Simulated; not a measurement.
# Ca2CuO3: magnetic states, part 3 of 3

Aim: for Ca2CuO3, compare magnetic states; the runs are relaxing the atoms and single point.

DFT PBE+U, scalar-relativistic, plane waves, PAW, and further levels as typed in the inputs. Earlier steps stand in the parts before.

## (6) Single point: total moment held at 2 μB

It takes the final geometry of step 2: starting moments are set anew.

File input.yaml:

```yaml
crystal:
  lattice:
    - [3.262, 0.0, 0.0]
    - [0.0, 7.516, 0.0]
    - [1.631, 1.879, 6.144]
  atoms:
    - { symbol: Ca, position: [0.6502075002, 0.0750782777, 0.6995852216] }
    - { symbol: Ca, position: [0.6502075002, 0.5750782777, 0.6995852216] }
    - { symbol: Ca, position: [0.3497924998, 0.4249217223, 0.3004147784] }
    - { symbol: Ca, position: [0.3497924998, 0.9249217223, 0.3004147784] }
    - { symbol: Cu, position: [0.0, 0.25, 0.0], spin: 1.0 }
    - { symbol: Cu, position: [0.0, 0.75, 0.0], spin: 1.0 }
    - { symbol: O, position: [0.8374208523, 0.1686658854, 0.3251537481] }
    - { symbol: O, position: [0.8374208523, 0.6686658854, 0.3251537481] }
    - { symbol: O, position: [0.1625791477, 0.3313341146, 0.6748462519] }
    - { symbol: O, position: [0.1625791477, 0.8313341146, 0.6748462519] }
    - { symbol: O, position: [0.0, 0.0, 0.0] }
    - { symbol: O, position: [0.0, 0.5, 0.0] }
magnetization:
  spin_polarized: true
  initial_magnetization: 2
  spin_locking: { lock_magnetization: hard }
scf:
  occupations: { method: gaussian, width: 0.02 }
output:
  forces: true
  stress: true
  populations: true
hamiltonian:
  xc: { exchange: pbe, correlation: pbe, exx: { coeff: 0.35 } }
kpoints:
  mp_grid: { grid: [5, 3, 3] }
```

Launch:

```console
$ dft run input.yaml --threads 16 --pin off --max-ram 32768MiB --backend cpu --events-out ev --progress --plain --runs-dir out
```

The log of the run, shortened:

```text
Warning: the atoms were moved onto the symmetric positions of the space group found under crystal.symmetry.tolerance 1.0e-5 (fractional; no operation is sought that the atoms, as they stand in a round, miss by more than twice it, and no atom is moved by as much as it), and the run uses [...]
Warning: crystal.symmetry: narrowed to the stabiliser of the k-point mesh — unitary ops 8 → 4; excluded 4 operations that carry a point of the 5×3×3 mesh (shift [0, 0, 0]) off the mesh (the run samples exactly the mesh kpoints.mp_grid names, as under crystal.symmetry.detect: false, and [...]
Warning: output.stress: scf.convergence.dr2_threshold = 1e-7 eV (the SCF's general default) is looser than the 1.2e-9 eV advised for a printed stress (1e-10 eV for each atom of the cell: 12). What an SCF threshold leaves in a stress goes as its square root, and in the free energy as the [...]
Warning: output.stress: scf.exx.energy_threshold = 1e-6 eV is looser than the 1.2e-7 eV advised for a stress under a hybrid functional (1e-8 eV for each atom of the cell: 12). Every SCF of the exchange loop can meet its threshold on dr2 while the loop round them stops early: no threshold [...]
Warning: RAYON_NUM_THREADS=16 ignored (pool sized by the plan → 16); use --threads N
[...]
  atom   6  Cu     0.00000000     0.00000000     0.00000000
  atom   7  O     -0.00001037     0.00215167    -0.48119761
  atom   8  O     -0.00001037     0.00215167    -0.48119761
[...]
--- Stress (GPa, compression-positive) ---
       -1.144584       0.000251       0.000601
        0.000251      -1.913845       0.006803
        0.000601       0.006805      -2.415228
  P = ⅓ Tr σ = -1.8246 GPa (-18.246 kbar)
--- Band table (eV; the first three rows and the last of 46) ---
[...]
  guard bands above this table: 7 of the run's 70 bands. The solve was not asked for them (output.publish_guard_bands: true or output.eigenvalues: true publishes all)
--- Löwdin populations: 12 sites ---
  site symbol       q [e]    m [muB]
     0     Ca      8.3295    -0.0022
     1     Ca      8.3295    -0.0022
     2     Ca      8.3295    -0.0022
     3     Ca      8.3295    -0.0022
     4     Cu     17.8171     0.6571
     5     Cu     17.8171     0.6571
     6      O      7.3021     0.1069
     7      O      7.3021     0.1069
     8      O      7.3021     0.1069
     9      O      7.3021     0.1069
    10      O      7.2478     0.1333
    11      O      7.2478     0.1333
  spilling = 0.011785 (of n_electrons = 114.000000)
```

Wall time 75 s (16 threads of Intel Xeon Platinum 8488C (Sapphire Rapids), shared host); peak memory 4.8 GiB.

Per atom:

```tsv
atom	moment in the atom's sphere (μB)	Löwdin electrons
Ca1	0.00	8.33
Ca2	0.00	8.33
Ca3	0.00	8.33
Ca4	0.00	8.33
Cu5	0.75	17.82
Cu6	0.75	17.82
O7	0.09	7.30
O8	0.09	7.30
O9	0.09	7.30
O10	0.09	7.30
O11	0.10	7.25
O12	0.10	7.25
```

The Löwdin counts miss 1.34 of the 114 electrons, which the atomic orbitals do not span, so they are no charges.

## (7) Single point: HSE06, moments +−

It takes the final geometry of step 2.

input.yaml: that of step 6 with these lines changed.

```diff
@@ -11,3 +11,3 @@
     - { symbol: Cu, position: [0.0, 0.25, 0.0], spin: 1.0 }
-    - { symbol: Cu, position: [0.0, 0.75, 0.0], spin: 1.0 }
+    - { symbol: Cu, position: [0.0, 0.75, 0.0], spin: -1.0 }
     - { symbol: O, position: [0.8374208523, 0.1686658854, 0.3251537481] }
@@ -20,4 +20,2 @@
   spin_polarized: true
-  initial_magnetization: 2
-  spin_locking: { lock_magnetization: hard }
 scf:
@@ -29,3 +27,3 @@
 hamiltonian:
-  xc: { exchange: pbe, correlation: pbe, exx: { coeff: 0.35 } }
+  xc: hse06
 kpoints:
```

Launch:

```console
$ dft run input.yaml --threads 16 --pin off --max-ram 32768MiB --backend cpu --events-out ev --progress --plain --runs-dir out
```

The log of the run, shortened:

```text
Warning: the atoms were moved onto the symmetric positions of the space group found under crystal.symmetry.tolerance 1.0e-5 (fractional; no operation is sought that the atoms, as they stand in a round, miss by more than twice it, and no atom is moved by as much as it), and the run uses [...]
Warning: crystal.symmetry: narrowed to the stabiliser of the k-point mesh — unitary ops 4 → 2; excluded 2 operations that carry a point of the 5×3×3 mesh (shift [0, 0, 0]) off the mesh (the run samples exactly the mesh kpoints.mp_grid names, as under crystal.symmetry.detect: false, and [...]
Warning: output.stress: scf.convergence.dr2_threshold = 1e-7 eV (the SCF's general default) is looser than the 1.2e-9 eV advised for a printed stress (1e-10 eV for each atom of the cell: 12). What an SCF threshold leaves in a stress goes as its square root, and in the free energy as the [...]
Warning: output.stress: scf.exx.energy_threshold = 1e-6 eV is looser than the 1.2e-7 eV advised for a stress under a hybrid functional (1e-8 eV for each atom of the cell: 12). Every SCF of the exchange loop can meet its threshold on dr2 while the loop round them stops early: no threshold [...]
Warning: RAYON_NUM_THREADS=16 ignored (pool sized by the plan → 16); use --threads N
[...]
  atom   6  Cu     0.00000000     0.00000000     0.00000000
  atom   7  O     -0.00000912     0.00135958    -0.45975729
  atom   8  O     -0.00000913     0.00135971    -0.45974944
[...]
--- Stress (GPa, compression-positive) ---
       -0.242290       0.000260       0.000588
        0.000260      -0.519167       0.007613
        0.000588       0.007622      -2.144859
  P = ⅓ Tr σ = -0.9688 GPa (-9.688 kbar)
--- Band table (eV; the first three rows and the last of 46) ---
[...]
  guard bands above this table: 7 of the run's 70 bands. The solve was not asked for them (output.publish_guard_bands: true or output.eigenvalues: true publishes all)
--- Löwdin populations: 12 sites ---
  site symbol       q [e]    m [muB]
     0     Ca      8.3322     0.0014
     1     Ca      8.3322    -0.0014
     2     Ca      8.3322     0.0014
     3     Ca      8.3322    -0.0014
     4     Cu     17.9082     0.5490
     5     Cu     17.9082    -0.5490
     6      O      7.2707     0.1073
     7      O      7.2707    -0.1073
     8      O      7.2707     0.1073
     9      O      7.2707    -0.1073
    10      O      7.2060    -0.0000
    11      O      7.2060    -0.0000
  spilling = 0.011928 (of n_electrons = 114.000000)
```

Wall time 68 s (16 threads of Intel Xeon Platinum 8488C (Sapphire Rapids), shared host); peak memory 4.8 GiB.

Site by site:

```tsv
atom	moment in the atom's sphere (μB)	Löwdin electrons
Ca1	0.00	8.33
Ca2	0.00	8.33
Ca3	0.00	8.33
Ca4	0.00	8.33
Cu5	0.64	17.91
Cu6	-0.64	17.91
O7	0.09	7.27
O8	-0.09	7.27
O9	0.09	7.27
O10	-0.09	7.27
O11	0.00	7.21
O12	0.00	7.21
```

The Löwdin counts miss 1.36 of the 114 electrons, which the atomic orbitals do not span, so they are no charges.

## (8) Summary of results

This closing draws on all 3 parts.

```
step                                            level  k mesh  volume (Å³/atom)  pressure (GPa)  energy above the lowest (meV/atom)  gap on the mesh (eV)  moment (μB/cell)  largest site moment (μB)   time
   2                               PBE+U (U: Cu 8 eV)   8×4×4             12.55             3.2                                 0.0                  1.54              0.00                      0.49   34 s
   3                               PBE+U (U: Cu 8 eV)   8×4×4             12.55             3.2                                 0.0                  1.54              0.00                      0.49  9.3 s
   4                               PBE+U (U: Cu 8 eV)   8×4×4             12.55             3.6                                29.1                  0.10              2.00                      0.61  9.2 s
   5  PBE0-type hybrid with exact-exchange share 0.35   5×3×3             12.55            -2.2                                 0.0                  5.61              0.00                      0.71   90 s
   6  PBE0-type hybrid with exact-exchange share 0.35   5×3×3             12.55            -1.8                                14.2                  4.25              2.00                      0.75   75 s
   7                                            HSE06   5×3×3             12.55            -1.0                                 n/a                  3.51              0.00                      0.64   68 s
```

Energies compare only among runs of one formula, size, charge, level and basis; each such set counts from its lowest member.

Among the states tried with PBE+U (U: Cu 8 eV), step 3 (moments +−) is lowest, 29.1 meV/atom under the next distinct state, step 4; cells and meshes that differ add noise of their own. The magnetic state reached may not be the lowest one.
